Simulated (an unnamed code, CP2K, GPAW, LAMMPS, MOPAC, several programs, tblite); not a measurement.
# CdTe from cheap methods to r2SCAN, part 2 of 2

Aim: run CdTe through methods of unlike cost and see what each gets.

Several programs; a static lattice, no spin polarisation.

**6. GFN2-xTB (tight binding, tblite 0.8.0)**

The input, run.py:

```python
import json
from ase import Atoms
from ase.build import make_supercell
from ase.units import Bohr, GPa, Hartree
from tblite.interface import Calculator

atoms = Atoms(['Cd', 'Cd', 'Te', 'Te'],
              cell=[[4.63408649, 0.0, 0.0], [-2.31704324, 4.01323662, 0.0], [0.0, 0.0, 7.59629688]],
              scaled_positions=[[0.333333333, 0.666666667, 0.000265834], [0.666666667, 0.333333333, 0.500265834], [0.333333333, 0.666666667, 0.374734166], [0.666666667, 0.333333333, 0.874734166]],
              pbc=True)
cluster = make_supercell(atoms, [[3, 0, 0], [0, 3, 0], [0, 0, 2]])
calc = Calculator('GFN2-xTB', cluster.numbers, cluster.positions / Bohr, lattice=cluster.cell[:] / Bohr, periodic=cluster.pbc)
calc.set('temperature', 0.02 / Hartree)
calc.set('max-iter', 150)
res = calc.singlepoint()
levels = res.get('orbital-energies') * Hartree
nv = round(res.get('orbital-occupations').sum() / 2)
cells = len(cluster) // len(atoms)
out = {'energy_per_cell': res.get('energy') * Hartree / cells, 'homo': levels[nv - 1], 'lumo': levels[nv],
       'stress': (-res.get('virial') * Hartree / cluster.get_volume() / GPa).tolist(), 'charges': res.get('charges')[:len(atoms)].tolist(), 'electrons': 2 * nv / cells}
json.dump(out, open('results.json', 'w'))
for key, value in out.items():
    print(key, value)
```

Launch:

```console
$ python run.py
```

The program printed:

```text
------------------------------------------------------------
  cycle        total energy    energy error   density error
------------------------------------------------------------
      1     -126.3766983663  -1.2669835E+02   4.3190618E-01
      2     -129.5218437106  -3.1451453E+00   2.5286851E-01
      3     -131.2060829370  -1.6842392E+00   1.9805695E-01
      4     -135.2781357169  -4.0720528E+00   8.3288723E-02
      5     -135.2614559548   1.6679762E-02   8.4269856E-02
      6     -136.3793044416  -1.1178485E+00   3.1035412E-02
      7     -136.3235368487   5.5767593E-02   3.5506406E-02
      8     -136.2414070471   8.2129802E-02   3.5964401E-02
      9     -136.4269366506  -1.8552960E-01   1.6772216E-02
     10     -136.4510717595  -2.4135109E-02   1.1455460E-02
     11     -136.4697716811  -1.8699922E-02   5.3331631E-03
     12     -136.4749474267  -5.1757456E-03   6.9975318E-04
     13     -136.4749584410  -1.1014278E-05   6.7127571E-04
     14     -136.4750277417  -6.9300704E-05   2.7465650E-04
     15     -136.4750411374  -1.3395689E-05   3.1361837E-05
     16     -136.4750412971  -1.5971250E-07   9.6268697E-06
------------------------------------------------------------

energy_per_cell -206.31527952368526
homo -9.57298343665868
lumo -7.282624011328537
stress [[2.6880729906446126, -3.2313507162958426e-05, 1.4545240697457164e-07], [-3.2313507162904874e-05, 2.6880357471779295, -8.397737369001542e-08], [1.4545240700321522e-07, -8.397737364335204e-08, 1.8054898748315036]]
charges [0.07657879075793228, 0.07657646142270902, -0.07657170692895315, -0.07657951524502399]
electrons 16.0
```

Gap 2.29 eV; pressure 2.4 GPa. The 72 atoms of the cluster fold only a few k-points onto the zone centre, so gap and energy may not be converged in the cluster's size.

Further single points at scaled volumes (the reference cell, shape and fractional coordinates held; logs not shown):

```
volume (Å³/atom)  energy (meV/atom, from the lowest)
           31.08                               166.4
           33.20                                67.9
           35.32                                16.8
           37.44                                 0.0
           39.56                                 7.7
```

A third-order Birch-Murnaghan fit gives V₀ = 37.72 Å³ an atom and B₀ = 31 GPa, with shape and fractional coordinates held.

**7. PBE/DZVP (small basis, CP2K 2026.2)**

A small atomic basis brings errors of its own in gap and pressure, and the grid adds noise to the pressure.

The input, run.inp:

```
&GLOBAL
 PROJECT run
 RUN_TYPE ENERGY_FORCE
 PRINT_LEVEL LOW
&END GLOBAL
&FORCE_EVAL
 METHOD QS
 STRESS_TENSOR ANALYTICAL
 &DFT
  BASIS_SET_FILE_NAME BASIS_MOLOPT
  POTENTIAL_FILE_NAME GTH_POTENTIALS
  &QS
   EXTRAPOLATION USE_GUESS
  &END QS
  &MGRID
   CUTOFF 350
   REL_CUTOFF 50
  &END MGRID
  &XC
   &XC_FUNCTIONAL PBE
   &END XC_FUNCTIONAL
  &END XC
  &KPOINTS
   SCHEME MONKHORST-PACK 5 5 3
   SYMMETRY F
   FULL_GRID F
  &END KPOINTS
  &SCF
   ADDED_MOS 10
   EPS_SCF 1e-6
   MAX_SCF 80
   &DIAGONALIZATION
   &END DIAGONALIZATION
   &MIXING
    METHOD BROYDEN_MIXING
    ALPHA 0.3
   &END MIXING
   &SMEAR
    METHOD FERMI_DIRAC
    ELECTRONIC_TEMPERATURE [K] 232
   &END SMEAR
   &PRINT
    &ITERATION_INFO
    &END ITERATION_INFO
   &END PRINT
  &END SCF
  &PRINT
   &BAND_STRUCTURE
    FILE_NAME bands.bs
    ADDED_MOS 6
    &KPOINT_SET
     UNITS B_VECTOR
     SPECIAL_POINT 0.00000000 0.00000000 0.00000000
     NPOINTS 0
    &END KPOINT_SET
    &KPOINT_SET
     UNITS B_VECTOR
     SPECIAL_POINT 0.50000000 0.00000000 0.00000000
     NPOINTS 0
    &END KPOINT_SET
    &KPOINT_SET
     UNITS B_VECTOR
     SPECIAL_POINT 0.33333333 0.33333333 0.00000000
     NPOINTS 0
    &END KPOINT_SET
    &KPOINT_SET
     UNITS B_VECTOR
     SPECIAL_POINT 0.00000000 0.00000000 0.50000000
     NPOINTS 0
    &END KPOINT_SET
    &KPOINT_SET
     UNITS B_VECTOR
     SPECIAL_POINT 0.50000000 0.00000000 0.50000000
     NPOINTS 0
    &END KPOINT_SET
    &KPOINT_SET
     UNITS B_VECTOR
     SPECIAL_POINT 0.33333333 0.33333333 0.50000000
     NPOINTS 0
    &END KPOINT_SET
    &KPOINT_SET
     UNITS B_VECTOR
     SPECIAL_POINT 0.25000000 0.00000000 0.00000000
     NPOINTS 0
    &END KPOINT_SET
    &KPOINT_SET
     UNITS B_VECTOR
     SPECIAL_POINT 0.00000000 0.25000000 0.00000000
     NPOINTS 0
    &END KPOINT_SET
    &KPOINT_SET
     UNITS B_VECTOR
     SPECIAL_POINT 0.00000000 0.00000000 0.25000000
     NPOINTS 0
    &END KPOINT_SET
    &KPOINT_SET
     UNITS B_VECTOR
     SPECIAL_POINT 0.25000000 0.25000000 0.00000000
     NPOINTS 0
    &END KPOINT_SET
    &KPOINT_SET
     UNITS B_VECTOR
     SPECIAL_POINT 0.25000000 0.00000000 0.25000000
     NPOINTS 0
    &END KPOINT_SET
    &KPOINT_SET
     UNITS B_VECTOR
     SPECIAL_POINT 0.00000000 0.25000000 0.25000000
     NPOINTS 0
    &END KPOINT_SET
    &KPOINT_SET
     UNITS B_VECTOR
     SPECIAL_POINT 0.25000000 0.25000000 0.25000000
     NPOINTS 0
    &END KPOINT_SET
   &END BAND_STRUCTURE
  &END PRINT
 &END DFT
 &SUBSYS
  &CELL
   A 4.63408649 0.00000000 0.00000000
   B -2.31704324 4.01323662 0.00000000
   C 0.00000000 -0.00000000 7.59629688
  &END CELL
  &COORD
   SCALED
   Cd 0.33333333 0.66666667 0.00026583
   Cd 0.66666667 0.33333333 0.50026583
   Te 0.33333333 0.66666667 0.37473417
   Te 0.66666667 0.33333333 0.87473417
  &END COORD
  &KIND Cd
   BASIS_SET DZVP-MOLOPT-SR-GTH
   POTENTIAL GTH-PBE
  &END KIND
  &KIND Te
   BASIS_SET DZVP-MOLOPT-SR-GTH
   POTENTIAL GTH-PBE
  &END KIND
 &END SUBSYS
 &PRINT
  &STRESS_TENSOR
  &END STRESS_TENSOR
  &FORCES
  &END FORCES
 &END PRINT
&END FORCE_EVAL
```

Launch:

```console
$ cp2k.psmp -i run.inp
```

The program printed, cut to the lines that bear on the results:

```text
CP2K| version string:                                       CP2K version 2026.2
[...]
                             - Atoms:                                          4
[...]
                             - Spherical basis functions:                     76
[...]
 Number of electrons:                                                         36
[...]
     1 NoMix/Diag. 0.30E+00     1.39288712      -108.6537594842 -1.09E+02
[...]
    11 Broy./Diag. 0.30E+00     0.00000075      -108.5254504125 -3.39E-06
  *** SCF run converged in    11 steps ***
[...]
  Overlap energy of the core charge distribution:               0.00000000160670
  Self energy of the core charge distribution:               -183.03826489169896
  Core Hamiltonian energy:                                     55.39637972876165
  Hartree energy:                                              36.00501882737095
  Exchange-correlation energy:                                -16.88858407849760
  Electronic entropic energy:                                  -0.00000000000810
  Fermi energy:                                                 0.11701675459946
  Total energy:                                              -108.52545041246536
  Total energy (extrapolated to T->0):                       -108.52545041246131
[...]
 ENERGY| Total FORCE_EVAL ( QS ) energy [hartree]           -108.525450829568300
 FORCES| Atomic forces [hartree/bohr]
 FORCES|   Atom     x               y               z               |f|
 FORCES|      1 -3.34330699E-08  1.95275793E-08  1.25228485E-04   1.25228491E-04
 FORCES|      2  3.34330703E-08 -1.90011422E-08  1.25228027E-04   1.25228033E-04
 FORCES|      3  5.13378567E-09 -4.01462533E-09 -1.61415168E-04   1.61415168E-04
 FORCES|      4 -5.13374961E-09  3.48806208E-09 -1.61413747E-04   1.61413747E-04
 FORCES| Sum     3.64771422E-14 -1.26197392E-13 -7.23724034E-05
 FORCES| Total atomic force                                       7.23724034E-05
[...]
```

Gap 0.75 eV; pressure 1.6 GPa.

Further single points at scaled volumes (the reference cell, shape and fractional coordinates held; logs not shown):

```
volume (Å³/atom)  energy (meV/atom, from the lowest)
           31.08                               135.1
           33.20                                47.0
           35.32                                 6.6
           37.44                                 0.0
           39.56                                17.6
```

A third-order Birch-Murnaghan fit gives V₀ = 36.86 Å³ an atom and B₀ = 35 GPa, with shape and fractional coordinates held.

**8. GLLB-SC (model potential, GPAW 26.7.0)**

GLLB-SC adds a derivative discontinuity to the Kohn-Sham gap; it has no energy to relax with.

The input, run.py:

```python
import json
from ase import Atoms
from gpaw import GPAW, PW, FermiDirac

atoms = Atoms(['Cd', 'Cd', 'Te', 'Te'],
              cell=[[4.63408649, 0.0, 0.0], [-2.31704324, 4.01323662, 0.0], [0.0, 0.0, 7.59629688]],
              scaled_positions=[[0.333333333, 0.666666667, 0.000265834], [0.666666667, 0.333333333, 0.500265834], [0.333333333, 0.666666667, 0.374734166], [0.666666667, 0.333333333, 0.874734166]],
              pbc=True)
calc = GPAW(mode=PW(400), xc='GLLBSC', kpts={'size': (6, 6, 2), 'gamma': True},
            occupations=FermiDirac(0.02), maxiter=100, legacy_gpaw=True, txt='gpaw.txt')
atoms.calc = calc
res = {'energy': atoms.get_potential_energy(force_consistent=True)}
res['electrons'] = calc.get_number_of_electrons()
res['k'] = calc.get_ibz_k_points().tolist()
res['levels'] = [calc.get_eigenvalues(kpt=i).tolist() for i in range(len(res['k']))]
points = [[0.0, 0.0, 0.0], [0.5, 0.0, 0.0], [0.333333, 0.333333, 0.0], [0.0, 0.0, 0.5], [0.5, 0.0, 0.5], [0.333333, 0.333333, 0.5]]
bands = calc.fixed_density(kpts=points, symmetry='off', nbands=round(res['electrons']) // 2 + 6, convergence={'bands': -2}, txt='bands.txt')
res['points'] = [bands.get_eigenvalues(kpt=i).tolist() for i in range(len(points))]
homo, lumo = bands.get_homo_lumo()
potential = calc.hamiltonian.xc.response.calculate_discontinuity_potential(homo, lumo)
res['discontinuity'] = bands.hamiltonian.xc.response.calculate_discontinuity(potential)
json.dump(res, open('results.json', 'w'))
print('free energy (eV):', round(res['energy'], 5))
```

Launch:

```console
$ python run.py
```

The program printed, cut to the lines that bear on the results:

```text
[...]
  mode: {ecut: 400.0,
[...]
    cutoffs:
[...]
  Cutoff energy: 400.000 eV
[...]
  Total Charge: 0.000000
[...]
Number of atoms: 4
[...]
Number of bands in calculation: 26
Number of valence electrons: 36
[...]
iter:   1   -11.101843
[...]
iter:  16   -11.293488c  -8.01c -4.66c
Converged after 16 iterations.
Dipole moment: (0.000000, 0.000000, 4.939729) |e|*Ang
Energy contributions relative to reference atoms: (reference = -673627.513362)
Kinetic:        +99.823392
Potential:      -90.232534
External:        +0.000000
XC:             -19.819018
Entropy (-ST):   -0.000000
Local:           -1.065328
SIC:             +0.000000
--------------------------
Free energy:    -11.293488
Extrapolated:   -11.293488
GLLBSC response reference energy: 2.37987 eV (from HOMO)
[...]
 Kpt  Band  Eigenvalues  Occupancy
  0    16      2.37982    2.00000
  0    17      2.37982    2.00000
  0    18      3.35472    0.00000
  0    19      4.18083    0.00000
  1    16      2.00009    2.00000
  1    17      2.00009    2.00000
  1    18      4.55028    0.00000
  1    19      4.55028    0.00000
Fermi level: 2.97614
Gap: 0.975 eV
Transition (v -> c):
  (s=0, k=0, n=17, [0.00, 0.00, 0.00]) -> (s=0, k=0, n=18, [0.00, 0.00, 0.00])
No difference between direct/indirect transitions
free energy (eV): -11.29349
```

Kohn-Sham gap 0.97 eV; with the derivative discontinuity of 0.40 eV the gap is 1.38 eV.

**9. r2SCAN (plane waves, the unnamed code)**

The input, input.yaml:

```yaml
crystal:
  lattice:
    - [4.6340864873, 0.0, 0.0]
    - [-2.3170432436, 4.0132366213, 0.0]
    - [0.0, 0.0, 7.5962968769]
  atoms:
    - { symbol: Cd, position: [0.3333333333, 0.6666666667, 0.0002658342] }
    - { symbol: Cd, position: [0.6666666667, 0.3333333333, 0.5002658342] }
    - { symbol: Te, position: [0.3333333333, 0.6666666667, 0.3747341658] }
    - { symbol: Te, position: [0.6666666667, 0.3333333333, 0.8747341658] }
kpoints:
  mp_grid: { grid: [6, 6, 4] }
  band_path:
    path:
      - [0.0, 0.0, 0.0]
      - [0.5, 0.0, 0.0]
      - [0.3333333333, 0.3333333333, 0.0]
      - [0.0, 0.0, 0.5]
      - [0.5, 0.0, 0.5]
      - [0.3333333333, 0.3333333333, 0.5]
    npoints: 1
hamiltonian:
  xc: r2scan
scf:
  occupations: { method: fixed }
  n_extra_bands: 5
output:
  forces: true
  stress: true
  eigenvalues: true
```

Launch:

```console
$ dft run input.yaml --threads 2 --pin off --max-ram 2764MiB --backend cpu --events-out ev --progress --plain --runs-dir out
```

The program printed, cut to the lines that bear on the results:

```text
Warning: RAYON_NUM_THREADS=2 ignored (pool sized by the plan → 2); use --threads N
scf.n_extra_bands = 5 over 36 filled bands (N_el = 72.0): the run solves 41 bands
[...]
Pseudopotentials: kind: paw
Pseudopotential: Cd, paw, valence charge 20, recommended cutoff 500 eV (meta_gga), Cd.paw
Pseudopotential: Te, paw, valence charge 16, recommended cutoff 500 eV (meta_gga), Te.paw
Functional definition: r2SCAN
[...]
Crystal: 4 atoms, lattice volume = 141.274 Å³
Basis set: ecut = 500 eV, 3633 PW (Γ), exchange–correlation on 144×144×240 points (64 copies of the dense FFT grid, shifted against one another)
Bands: 41, of which v1, the nominal top of the filled ones, is band 36 counted from 1 (35 counted from 0)
Symmetry: 12 space group operations
Space group: P63mc (ITA 186), of the structure as read, at distance tolerance 5.2e-5 Å
k-points: 21 of 144 (time reversal used)
[...]
SCF iter   1: F=—  HF=-30528.252615 eV  |F-HF|=—  |Δ(HF+E_count)|=         —  Δρ=4.44e-3  dr2=1.69e-2  dr2_τ=2.15e-2  ethr=1.77e-3  ⟨swp⟩=5.0  Hψ=2737  notcnv=0  defer=59
[...]
SCF iter   7: F=-30528.266377 eV  HF=-30528.266377 eV  |F-HF|=4.21e-9  |Δ(HF+E_count)|=   3.20e-7  Δρ=3.12e-6  dr2=1.15e-8  dr2_τ=5.28e-10  ethr=1.39e-10  ⟨swp⟩=12.0  Hψ=4112  notcnv=0
[...]
NSCF: frozen V_eff on 6 k-points
SCF converged after 7 iterations
Free energy (F): -30528.266377 eV
[...]
E sigma→0 (E₀):  -30528.266377 eV
Fermi energy:    6.709719 eV
[...]
--- Forces (eV/Å), atoms counted from 1 ---
  atom   1  Cd     0.00000000    -0.00000000     0.00030418
  atom   2  Cd    -0.00000000     0.00000000     0.00030418
  atom   3  Te    -0.00000000    -0.00000000    -0.00031050
  atom   4  Te     0.00000000     0.00000000    -0.00031050
[...]
--- Stress (GPa, compression-positive) ---
       -0.035124      -0.000000      -0.000000
       -0.000000      -0.035124      -0.000000
        0.000000      -0.000000      -0.037090
  P = ⅓ Tr σ = -0.0358 GPa (-0.358 kbar)
--- Band table (eV; the first three rows and the last of 21) ---
[...]
```

Run time: 14 s. Hardware: 2 threads of Arm Neoverse V2, shared host; peak memory 0.69 GiB.

Gap 1.21 eV; pressure 0.0 GPa.

An earlier relaxation at this level, not shown, gives 35.32 Å³ an atom.

Further single points at scaled volumes (its own cell, shape and fractional coordinates held; logs not shown):

```
volume (Å³/atom)  energy (meV/atom, from the lowest)
           33.20                                17.3
           34.26                                 4.0
           35.32                                 0.0
           36.38                                 4.0
           37.44                                14.7
```

A third-order Birch-Murnaghan fit gives V₀ = 35.29 Å³ an atom and B₀ = 40 GPa, with shape and fractional coordinates held.

**10. The ladder**

Run the same way but not shown above: CdTeSe.bop.table, CdTeZnSeHgS0.sw, PM6, PBE/single-zeta, PBE/SZV, coarse PBE, PBE.

Gap and time are those of the single point on the reference cell; the volume comes from each method's relaxation, or else from its energy curve; the modulus is at fixed shape. Times are rough (shared host). GLLB-SC's gap includes its derivative discontinuity.

```
           method                 kind  gap (eV)  volume (Å³/atom)  B₀ (GPa)  atoms computed  CPU time
   CdTe.bop.table          force field         –             39.81        37               4         –
 CdTeSe.bop.table          force field         –             34.09        37               4         –
  CdTeZnSeHgS0.sw          force field         –             33.98        43               4         –
              PM6       semi-empirical         –                 –         –              72         –
              PM7       semi-empirical      5.65             32.16       148              72         –
GFN1-xTB (tblite)        tight binding      0.00             37.12        42              72         –
GFN2-xTB (tblite)        tight binding      2.29             37.72        31              72         –
         PBE/DZVP          small basis      0.75             36.86        35               4         –
  PBE/single-zeta          small basis      0.77                 –         –               4         –
          PBE/SZV          small basis      1.03             37.99        36               4         –
       coarse PBE  low cutoff and mesh      0.66                 –         –               4     2.6 s
          GLLB-SC      model potential      1.38                 –         –               4         –
              PBE          plane waves      0.70             36.30        35               4      13 s
           r2SCAN          plane waves      1.21             35.32        40               4      26 s
```

**11. What came out**

The summary covers parts 1 to 2.

| quantity | value |
| --- | --- |
| r2SCAN | gap 1.21 eV, 35.32 Å³/atom, B₀ 40 GPa |
| gap: nearest and farthest of the other methods | PBE/SZV, GLLB-SC (about 0.17 eV off); PM7 (+4.44 eV) |
| volume: nearest and farthest of the other methods | CdTeSe.bop.table (-3.5 %), CdTe.bop.table (+12.7 %) |
| bulk modulus: nearest and farthest of the other methods | CdTeZnSeHgS0.sw, GFN1-xTB (tblite) (about 6 % off); PM7 (+268 %) |

In words: For the gap (full PBE left aside), PBE/SZV, GLLB-SC tie for nearest to r2SCAN; PM7 is farthest. For the volume, of the 8 methods compared (full PBE left aside), CdTeSe.bop.table comes nearest to r2SCAN and CdTe.bop.table is farthest. For the bulk modulus (full PBE left aside), CdTeZnSeHgS0.sw, GFN1-xTB (tblite) tie for nearest to r2SCAN; PM7 is farthest. Classical potentials are fitted to lattice constants of common crystals, so a close volume there is built in, not predicted. A minimal basis or a coarse cutoff and mesh shifts results by its own error, so closeness to r2SCAN can be chance. Cluster runs see only the k-points that fold onto the zone centre, so their gaps can miss the band edges. GLLB-SC is compared with its derivative discontinuity added. PM6 ended in an unphysical state and is left out of the comparison. No volume is given for PBE/single-zeta, coarse PBE, which can hide a larger miss. GFN1-xTB (tblite) disagrees with r2SCAN even on whether there is a gap. r2SCAN is a yardstick, not the truth: it usually gives gaps below the measured ones. Spin-orbit coupling is left out throughout.
